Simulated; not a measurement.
# GaBPH (triplet): correlated methods under varied settings

What do other methods and options give for GaBPH (triplet) at this geometry, and how long do they take?

The runs use an electronic-structure code, Gaussian basis; the settings change from run to run.

20 further runs of the same task are left out: 1 for a known fault of the program, 7 that didn't finish, 12 set aside as unsound or not needed.

### Step 1. The geometry

The geometry is a PBE0/def2-TZVP stationary point (not a proven minimum) of the parent state, kept for this charge and spin. No spin-orbit coupling is included. The filled d shell of Ga may be among the frozen orbitals whatever the setting's name suggests; the logs give the count.

4 atoms, charge 0, spin multiplicity 3.

Atoms are counted from 1 here; the program's logs count them from 0.

Bond lengths: B1–P2 1.898 Å, P2–Ga3 2.466 Å, P2–H4 1.435 Å. Angles: B1–P2–Ga3 103.3°, B1–P2–H4 81.7°, Ga3–P2–H4 88.9°.

### Step 2. NEVPT4(SD)(4,3)/STO-3G

The input, in.yaml:

```yaml
crystal:
  periodic: [false, false, false]
  atoms:
    - {symbol: B, position_ang: [0.011242, -1.169118, 2.260089]}
    - {symbol: P, position_ang: [0.068131, 0.522335, 1.401922]}
    - {symbol: Ga, position_ang: [-0.012390, -0.056062, -0.994316]}
    - {symbol: H, position_ang: [-1.357190, 0.366569, 1.458493]}
basis:
  gaussian: {orbitals: STO-3G, point_charges: [{charge: 1.00, position_ang: [3.705, 0.174, 0.864]}]}
magnetization: {spin_polarized: false, initial_magnetization: 2}
correlation: {method: fic_nevpt4_sd, electrons: outside_noble_gas, active_space: {window: {electrons: 4, orbitals: 3}, states: [{multiplicity: 3, weights: [0.5, 0.5]}]}}
```

Run with:

```bash
$ dft run in.yaml --threads 1 --pin off --events-out ev --progress --plain --max-ram 2393MiB
```

Standard output (excerpt; [...] marks lines left out):

```text
Functional definition: HF
  name "HF"
  cite "Fock, Z. Phys. 61, 126 (1930) doi:10.1007/BF01340294"
  parent pbe
[...]
489 factors; integrals over basis functions are off by at most 3.4e-8 eV
[...]
mean field -61570.72570959 eV, -2262.6824356908 hartree, gradient 2.7e-6 eV, S^2 2.000000; 11 other end points of the search recorded, 0 dependent functions left out
reference -61570.72570959 eV, -2262.6824356908 hartree; 27, 25 occupied and 6, 8 virtual orbitals, 489 factors
state -61570.72560922 eV, -2262.6824320019 hartree
state -61570.71795905 eV, -2262.6821508635 hartree
state -61570.72560922 eV, -2262.6824320019 hartree; corrected -61574.08376375 eV, -2262.8058419048 hartree
state -61570.71795905 eV, -2262.6821508635 hartree; corrected -61574.07329764 eV, -2262.8054572824 hartree
state -61570.68007180 eV, -2262.6807585328 hartree
state -61567.77514034 eV, -2262.5740042706 hartree
state -61570.68007180 eV, -2262.6807585328 hartree; corrected -61574.02739213 eV, -2262.8037702860 hartree
state -61567.77514034 eV, -2262.5740042706 hartree; corrected -61571.04611991 eV, -2262.6942105529 hartree
state -61570.72560922 eV, -2262.6824320019 hartree; corrected -61574.08376375 eV, -2262.8058419048 hartree
state -61570.71795905 eV, -2262.6821508635 hartree; corrected -61574.07329764 eV, -2262.8054572824 hartree
[...]
Total energy: -61574.07853069 eV, -2262.8056495936 hartree
```

Run time: 4.7 s. Hardware: 1 thread of Arm Neoverse V1, shared host.

From the report: 9 determinants; active occupations (of the averaged states) 1.50, 1.50, 1.00.

### Step 3. CCSD(T)/cc-pVDZ

The input, in.yaml:

```yaml
crystal:
  periodic: [false, false, false]
  atoms:
    - {symbol: B, position_ang: [0.011242, -1.169118, 2.260089]}
    - {symbol: P, position_ang: [0.068131, 0.522335, 1.401922]}
    - {symbol: Ga, position_ang: [-0.012390, -0.056062, -0.994316]}
    - {symbol: H, position_ang: [-1.357190, 0.366569, 1.458493]}
basis:
  gaussian: {orbitals: cc-pVDZ}
magnetization: {spin_polarized: true, initial_magnetization: 2}
hamiltonian: {xc: {name: r2SCAN}}
correlation: {method: ccsd_t, electrons: valence}
scf: {lower_state_search: off}
```

The command is unchanged.

Standard output (excerpt; [...] marks lines left out):

```text
Functional definition: r2SCAN
  name "r2SCAN"
  cite "Furness, Kaplan, Ning, Perdew & Sun, J. Phys. Chem. Lett. 11, 8208 (2020) doi:10.1021/acs.jpclett.0c02405"
  cite "Furness, Kaplan, Ning, Perdew & Sun, J. Phys. Chem. Lett. 11, 9248 (2020) doi:10.1021/acs.jpclett.0c03077"
  parent r2scan
[...]
693 factors; integrals over basis functions are off by at most 1.2e-3 eV
[...]
mean field -62352.57949226 eV, -2291.4150322443 hartree, gradient 2.4e-6 eV, S^2 2.019734; 0 other end points of the search recorded, 0 dependent functions left out
15 core orbitals not correlated: weight in the atoms' cores, before any rotation towards them, 1.000 or more for the frozen orbitals, at most 0.000 for the correlated occupied ones
reference -62288.54366969 eV, -2289.0617591698 hartree; 12, 10 occupied and 37, 39 virtual orbitals, 693 factors
second order -6.76452523 eV of doubles, -0.58293911 eV of singles
cycle   1  -7.43281469 eV  change   -9.4e-2 eV  update   1.1e-1
[...]
cycle  19  -7.87231175 eV  change   -6.1e-6 eV  update   2.4e-5
perturbative correction -0.39160245 eV, -0.0143911246 hartree
Total energy: -62296.80758390 eV, -2289.3654524153 hartree
Checks for a lower state left out: stability, starts, cluster_reference, orbital_swaps, neighbouring_geometries, increment
```

Wall time 13 s (1 thread of Arm Neoverse V1, shared host).

From the report: ⟨S²⟩ of the determinant 2.020 (pure triplet: 2.00); correlation -8.2639 eV; T1 0.032; largest double amplitude 0.04. The orbitals are Kohn-Sham ones, so correlation energy and T1 don't compare with those on Hartree-Fock orbitals.

### Step 4. MP2 on ROHF/cc-pVDZ

in.yaml: that of step 3 with these lines changed.

```diff
@@ -9,5 +9,4 @@
   gaussian: {orbitals: cc-pVDZ}
-magnetization: {spin_polarized: true, initial_magnetization: 2}
-hamiltonian: {xc: {name: r2SCAN}}
-correlation: {method: ccsd_t, electrons: valence}
-scf: {lower_state_search: off}
+magnetization: {spin_polarized: false, initial_magnetization: 2}
+correlation: {method: mp2, electrons: valence}
+output: {forces: true}
```

Same command.

Standard output (excerpt; [...] marks lines left out):

```text
Functional definition: HF
  name "HF"
  cite "Fock, Z. Phys. 61, 126 (1930) doi:10.1007/BF01340294"
  parent pbe
[...]
693 factors; integrals over basis functions are off by at most 1.2e-3 eV
[...]
mean field -62289.41566662 eV, -2289.0938044657 hartree, gradient 5.0e-6 eV, S^2 2.000000; 9 other end points of the search recorded, 0 dependent functions left out
[...]
15 core orbitals not correlated: weight in the atoms' cores, before any rotation towards them, 1.000 or more for the frozen orbitals, at most 0.000 for the correlated occupied ones
reference -62289.41566662 eV, -2289.0938044657 hartree; 12, 10 occupied and 37, 39 virtual orbitals, 693 factors
second order -5.95815106 eV of doubles, -0.04198709 eV of singles
[...]
Total energy: -62295.41580476 eV, -2289.3143054757 hartree
Atom 0 at     0.011242    -1.169118     2.260089 Å, force     0.785313     0.239654    -0.301400 eV/Å
Atom 1 at     0.068131     0.522335     1.401922 Å, force    -0.597408    -1.031649     0.681227 eV/Å
Atom 2 at    -0.012390    -0.056062    -0.994316 Å, force     0.046077    -0.130907    -0.006127 eV/Å
Atom 3 at    -1.357190     0.366569     1.458493 Å, force    -0.233981     0.922901    -0.373700 eV/Å
Dipole moment:    -0.053208     0.119950    -0.574951 e Å
```

Wall time 14 s (1 thread of Arm Neoverse V1, shared host).

### Step 5. CASCI(10,6)/STO-3G

in.yaml: that of step 4 with these lines changed.

```diff
@@ -8,5 +8,5 @@
 basis:
-  gaussian: {orbitals: cc-pVDZ}
+  gaussian: {orbitals: STO-3G}
 magnetization: {spin_polarized: false, initial_magnetization: 2}
-correlation: {method: mp2, electrons: valence}
-output: {forces: true}
+correlation: {active_space: {window: {electrons: 10, orbitals: 6}, fixed_orbitals: true, states: [{multiplicity: 3, weights: [0.5, 1]}]}}
+accuracy: high
```

The command is unchanged.

Standard output (excerpt; [...] marks lines left out):

```text
Functional definition: HF
  name "HF"
  cite "Fock, Z. Phys. 61, 126 (1930) doi:10.1007/BF01340294"
  parent pbe
[...]
506 factors; integrals over basis functions are off by at most 2.8e-8 eV
[...]
mean field -61570.83728274 eV, -2262.6865359281 hartree, gradient 1.4e-8 eV, S^2 2.000000; 11 other end points of the search recorded, 0 dependent functions left out
reference -61570.83728274 eV, -2262.6865359281 hartree; 27, 25 occupied and 6, 8 virtual orbitals, 506 factors
state -61570.83729161 eV, -2262.6865362541 hartree
state -61567.52540541 eV, -2262.5648266812 hartree
Total energy: -61568.62936748 eV, -2262.6053965388 hartree
```

Wall time 3 s (1 thread of Arm Neoverse V1, shared host).

From the report: 36 determinants; active occupations (of the averaged states) 2.00, 2.00, 2.00, 1.67, 1.33, 1.00.

### Step 6. CASSCF(8,5)/STO-3G

in.yaml: that of step 5 with these lines changed.

```diff
@@ -10,3 +10,3 @@
 magnetization: {spin_polarized: false, initial_magnetization: 2}
-correlation: {active_space: {window: {electrons: 10, orbitals: 6}, fixed_orbitals: true, states: [{multiplicity: 3, weights: [0.5, 1]}]}}
-accuracy: high
+correlation: {active_space: {window: {electrons: 8, orbitals: 5}}}
+output: {forces: true}
```

The command is unchanged.

Standard output (excerpt; [...] marks lines left out):

```text
Functional definition: HF
  name "HF"
  cite "Fock, Z. Phys. 61, 126 (1930) doi:10.1007/BF01340294"
  parent pbe
[...]
349 factors; integrals over basis functions are off by at most 8.4e-5 eV
[...]
mean field -61570.83712450 eV, -2262.6865301132 hartree, gradient 2.2e-9 eV, S^2 2.000000; 11 other end points of the search recorded, 0 dependent functions left out
reference -61570.83712450 eV, -2262.6865301132 hartree; 27, 25 occupied and 6, 8 virtual orbitals, 349 factors
state -61570.84814219 eV, -2262.6869350056 hartree
[...]
Total energy: -61570.84814219 eV, -2262.6869350056 hartree
Atom 0 at     0.011242    -1.169118     2.260089 Å, force     0.425824    -0.650427     0.026870 eV/Å
Atom 1 at     0.068131     0.522335     1.401922 Å, force    -1.997592    -0.325899    -1.724085 eV/Å
Atom 2 at    -0.012390    -0.056062    -0.994316 Å, force     0.364024     0.175220     1.473879 eV/Å
Atom 3 at    -1.357190     0.366569     1.458493 Å, force     1.207744     0.801106     0.223336 eV/Å
Dipole moment:     0.016184     0.178018     0.179324 e Å
```

It took 7.5 s on 1 thread of Arm Neoverse V1, shared host.

From the report: 25 determinants; active occupations 2.00, 2.00, 2.00, 1.00, 1.00.

### Step 7. CISD/cc-pVDZ

in.yaml: that of step 6 with these lines changed.

```diff
@@ -8,5 +8,6 @@
 basis:
-  gaussian: {orbitals: STO-3G}
+  gaussian: {orbitals: cc-pVDZ}
 magnetization: {spin_polarized: false, initial_magnetization: 2}
-correlation: {active_space: {window: {electrons: 8, orbitals: 5}}}
+correlation: {active_space: {ras: {orbitals: [5, 2, 37], electrons: 12, max_holes: 2, max_particles: 2}, fixed_orbitals: true}}
+scf: {lower_state_search: off}
 output: {forces: true}
```

The command is unchanged.

Standard output (excerpt; [...] marks lines left out):

```text
Functional definition: HF
  name "HF"
  cite "Fock, Z. Phys. 61, 126 (1930) doi:10.1007/BF01340294"
  parent pbe
[...]
693 factors; integrals over basis functions are off by at most 1.2e-3 eV
[...]
mean field -62289.41566662 eV, -2289.0938044657 hartree, gradient 5.0e-6 eV, S^2 2.000000; 0 other end points of the search recorded, 0 dependent functions left out
reference -62289.41566662 eV, -2289.0938044657 hartree; 27, 25 occupied and 37, 39 virtual orbitals, 693 factors
state -62295.32683060 eV, -2289.3110357356 hartree
[...]
Total energy: -62295.32683060 eV, -2289.3110357356 hartree
Atom 0 at     0.011242    -1.169118     2.260089 Å, force     0.837040     0.070617    -0.195465 eV/Å
Atom 1 at     0.068131     0.522335     1.401922 Å, force    -0.666288    -0.922587     0.707386 eV/Å
Atom 2 at    -0.012390    -0.056062    -0.994316 Å, force     0.070459    -0.149202    -0.152391 eV/Å
Atom 3 at    -1.357190     0.366569     1.458493 Å, force    -0.241211     1.001172    -0.359531 eV/Å
Dipole moment:    -0.041525     0.108844    -0.561599 e Å
Checks for a lower state left out: starts, cluster_reference, orbital_swaps, neighbouring_geometries, increment
```

Wall time 12 s (1 thread of Arm Neoverse V1, shared host); peak memory 0.25 GiB.

From the report: 300,156 determinants.

### Step 8. CCSD on UHF/cc-pVDZ

The input, in.yaml:

```yaml
crystal:
  periodic: [false, false, false]
  atoms:
    - {symbol: B, position_ang: [0.011242, -1.169118, 2.260089]}
    - {symbol: P, position_ang: [0.068131, 0.522335, 1.401922]}
    - {symbol: Ga, position_ang: [-0.012390, -0.056062, -0.994316]}
    - {symbol: H, position_ang: [-1.357190, 0.366569, 1.458493]}
basis:
  gaussian: {orbitals: cc-pVDZ, fitting: {mean_field: def2-universal-jkfit}}
magnetization: {spin_polarized: true, initial_magnetization: 2}
correlation: {method: ccsd, electrons: valence, diis_vectors: 1}
scf: {omitted_lower_state_checks: [cluster_reference]}
```

Launched as before.

Standard output (excerpt; [...] marks lines left out):

```text
Functional definition: HF
  name "HF"
  cite "Fock, Z. Phys. 61, 126 (1930) doi:10.1007/BF01340294"
  parent pbe
[...]
487 factors; integrals over basis functions are off by at most 3.7e-1 eV
[...]
mean field -62289.48103067 eV, -2289.0962065504 hartree, gradient 2.8e-6 eV, S^2 2.016972; 9 other end points of the search recorded, 0 dependent functions left out
15 core orbitals not correlated: weight in the atoms' cores, before any rotation towards them, 1.000 or more for the frozen orbitals, at most 0.000 for the correlated occupied ones
reference -62289.48103067 eV, -2289.0962065504 hartree; 12, 10 occupied and 37, 39 virtual orbitals, 487 factors
second order -5.95017726 eV of doubles, -0.00000000 eV of singles
cycle   1  -6.59763591 eV  change   -6.5e-1 eV  update   9.9e-2
[...]
cycle  83  -7.03045917 eV  change   -4.8e-7 eV  update   2.7e-5
Total energy: -62296.51148984 eV, -2289.3545711597 hartree
Checks for a lower state left out: cluster_reference
```

Run time: 23 s. Hardware: 1 thread of Arm Neoverse V1, shared host.

From the report: ⟨S²⟩ of the determinant 2.017 (pure triplet: 2.00); correlation -7.0305 eV; T1 0.024; largest double amplitude 0.04.

### Step 9. NEVPT2(2,4)/STO-3G

The input, in.yaml:

```yaml
crystal:
  periodic: [false, false, false]
  atoms:
    - {symbol: B, position_ang: [0.011242, -1.169118, 2.260089]}
    - {symbol: P, position_ang: [0.068131, 0.522335, 1.401922]}
    - {symbol: Ga, position_ang: [-0.012390, -0.056062, -0.994316]}
    - {symbol: H, position_ang: [-1.357190, 0.366569, 1.458493]}
basis:
  gaussian: {orbitals: STO-3G}
magnetization: {spin_polarized: false, initial_magnetization: 2}
correlation: {method: sc_nevpt2, electrons: outside_noble_gas, active_space: {window: {electrons: 2, orbitals: 4}}}
scf: {lower_state_search: off}
```

Same command.

Standard output (excerpt; [...] marks lines left out):

```text
Functional definition: HF
  name "HF"
  cite "Fock, Z. Phys. 61, 126 (1930) doi:10.1007/BF01340294"
  parent pbe
[...]
349 factors; integrals over basis functions are off by at most 8.4e-5 eV
[...]
mean field -61570.83712450 eV, -2262.6865301132 hartree, gradient 1.2e-6 eV, S^2 2.000000; 0 other end points of the search recorded, 0 dependent functions left out
reference -61570.83712450 eV, -2262.6865301132 hartree; 27, 25 occupied and 6, 8 virtual orbitals, 349 factors
state -61570.83712452 eV, -2262.6865301137 hartree
state -61570.83712452 eV, -2262.6865301137 hartree; corrected -61573.04173104 eV, -2262.7675479090 hartree
WARN: 2 active orbitals are nearly empty or full. The corrections depend on them more than the energy does, and are more stable in an active space without them
Total energy: -61573.04173104 eV, -2262.7675479090 hartree
Checks for a lower state left out: stability, starts, cluster_reference, orbital_swaps, neighbouring_geometries, increment
```

It took 3.3 s on 1 thread of Arm Neoverse V1, shared host.

From the report: 16 determinants; active occupations 1.00, 1.00, 0.00, 0.00. The report marks this result as in doubt.

### Step 10. BCCD(T) on UHF/cc-pVDZ

The input, in.yaml:

```yaml
crystal:
  periodic: [false, false, false]
  atoms:
    - {symbol: B, position_ang: [0.011242, -1.169118, 2.260089]}
    - {symbol: P, position_ang: [0.068131, 0.522335, 1.401922]}
    - {symbol: Ga, position_ang: [-0.012390, -0.056062, -0.994316]}
    - {symbol: H, position_ang: [-1.357190, 0.366569, 1.458493]}
basis:
  gaussian: {orbitals: cc-pVDZ}
magnetization: {spin_polarized: true, initial_magnetization: 2}
correlation: {method: bccd_t, electrons: outside_noble_gas, diis_vectors: 4}
```

The command is unchanged.

Standard output (excerpt; [...] marks lines left out):

```text
Functional definition: HF
  name "HF"
  cite "Fock, Z. Phys. 61, 126 (1930) doi:10.1007/BF01340294"
  parent pbe
[...]
693 factors; integrals over basis functions are off by at most 1.2e-3 eV
[...]
mean field -62289.48383436 eV, -2289.0963095840 hartree, gradient 2.9e-6 eV, S^2 2.016997; 17 other end points of the search recorded, 0 dependent functions left out
determinant -62289.48383436 eV, -2289.0963095840 hartree, with singles and doubles -62296.03040184 eV, -2289.3368915017 hartree
determinant -62289.26136771 eV, -2289.0881340855 hartree, with singles and doubles -62295.78207713 eV, -2289.3277657369 hartree
determinant -62288.59873715 eV, -2289.0637828615 hartree, with singles and doubles -62295.19985163 eV, -2289.3063693444 hartree
determinant -62288.34192689 eV, -2289.0543452586 hartree, with singles and doubles -62295.12151764 eV, -2289.3034906233 hartree
[...]
determinant -62287.09003969 eV, -2289.0083392527 hartree, with singles and doubles -62293.13965615 eV, -2289.2306585569 hartree
determinant -62289.48383436 eV, -2289.0963095840 hartree, with singles and doubles -62296.03377290 eV, -2289.3370153860 hartree
determinant -62289.26136771 eV, -2289.0881340855 hartree, with singles and doubles -62295.78482415 eV, -2289.3278666879 hartree
20 core orbitals not correlated: weight in the atoms' cores, before any rotation towards them, 0.999 or more for the frozen orbitals, at most 0.001 for the correlated occupied ones
reference -62289.48383436 eV, -2289.0963095840 hartree; 7, 5 occupied and 37, 39 virtual orbitals, 693 factors
second order -5.48508773 eV of doubles, -0.00000000 eV of singles
cycle   1  -6.53092179 eV  change    1.9e-2 eV  update   1.2e-2
[...]
cycle  18  -6.52887467 eV  change    5.1e-6 eV  update   1.4e-5
perturbative correction -0.31136591 eV, -0.0114424862 hartree
Total energy: -62296.32407494 eV, -2289.3476837891 hartree
```

It took 39 s on 1 thread of Arm Neoverse V1, shared host.

From the report: ⟨S²⟩ of the determinant 2.017 (pure triplet: 2.00); correlation -6.8402 eV; largest double amplitude 0.04.

### Step 11. The runs in one table

Where basis and cores are those of an earlier UCCSDT(Q)/cc-pVDZ run (-62296.3988 eV), and the state is the same kind, the miss against it is given. † marks a result that the program doubts.

| level | correlated | functions | energy (eV) | from UCCSDT(Q) (meV) | time |
| --- | --- | --- | --- | --- | --- |
| NEVPT4(SD)(4,3)/STO-3G (mean of several states, beside a point charge) | outside noble gas | 33 | -61574.0785 |  | 4.7 s |
| CCSD(T)/cc-pVDZ (on r2SCAN orbitals) | valence | 64 | -62296.8076 |  | 13 s |
| MP2 on ROHF/cc-pVDZ | valence | 64 | -62295.4158 |  | 14 s |
| CASCI(10,6)/STO-3G (mean of several states) |  | 33 | -61568.6294 |  | 3 s |
| CASSCF(8,5)/STO-3G |  | 33 | -61570.8481 |  | 7.5 s |
| CISD/cc-pVDZ | outside noble gas | 64 | -62295.3268 | 1072.0 | 12 s |
| CCSD on UHF/cc-pVDZ | valence | 64 | -62296.5115 |  | 23 s |
| NEVPT2(2,4)/STO-3G † | outside noble gas | 33 | -61573.0417 |  | 3.3 s |
| BCCD(T) on UHF/cc-pVDZ | outside noble gas | 64 | -62296.3241 | 74.7 | 39 s |

### Step 12. Summary of results

| quantity | value |
| --- | --- |
| runs | 9 |
| quickest | CASCI(10,6)/STO-3G (mean of several states), 3 s |
| slowest | BCCD(T) on UHF/cc-pVDZ, 39 s |

In words: Total energies in different bases, with other cores or another treatment of relativity can't be set against each other. BCCD(T) on UHF/cc-pVDZ took 13 times as long as CASCI(10,6)/STO-3G (mean of several states); the jobs differ in more than the method. Among the correlated runs with a miss given, it spans +75 to +1072 meV.
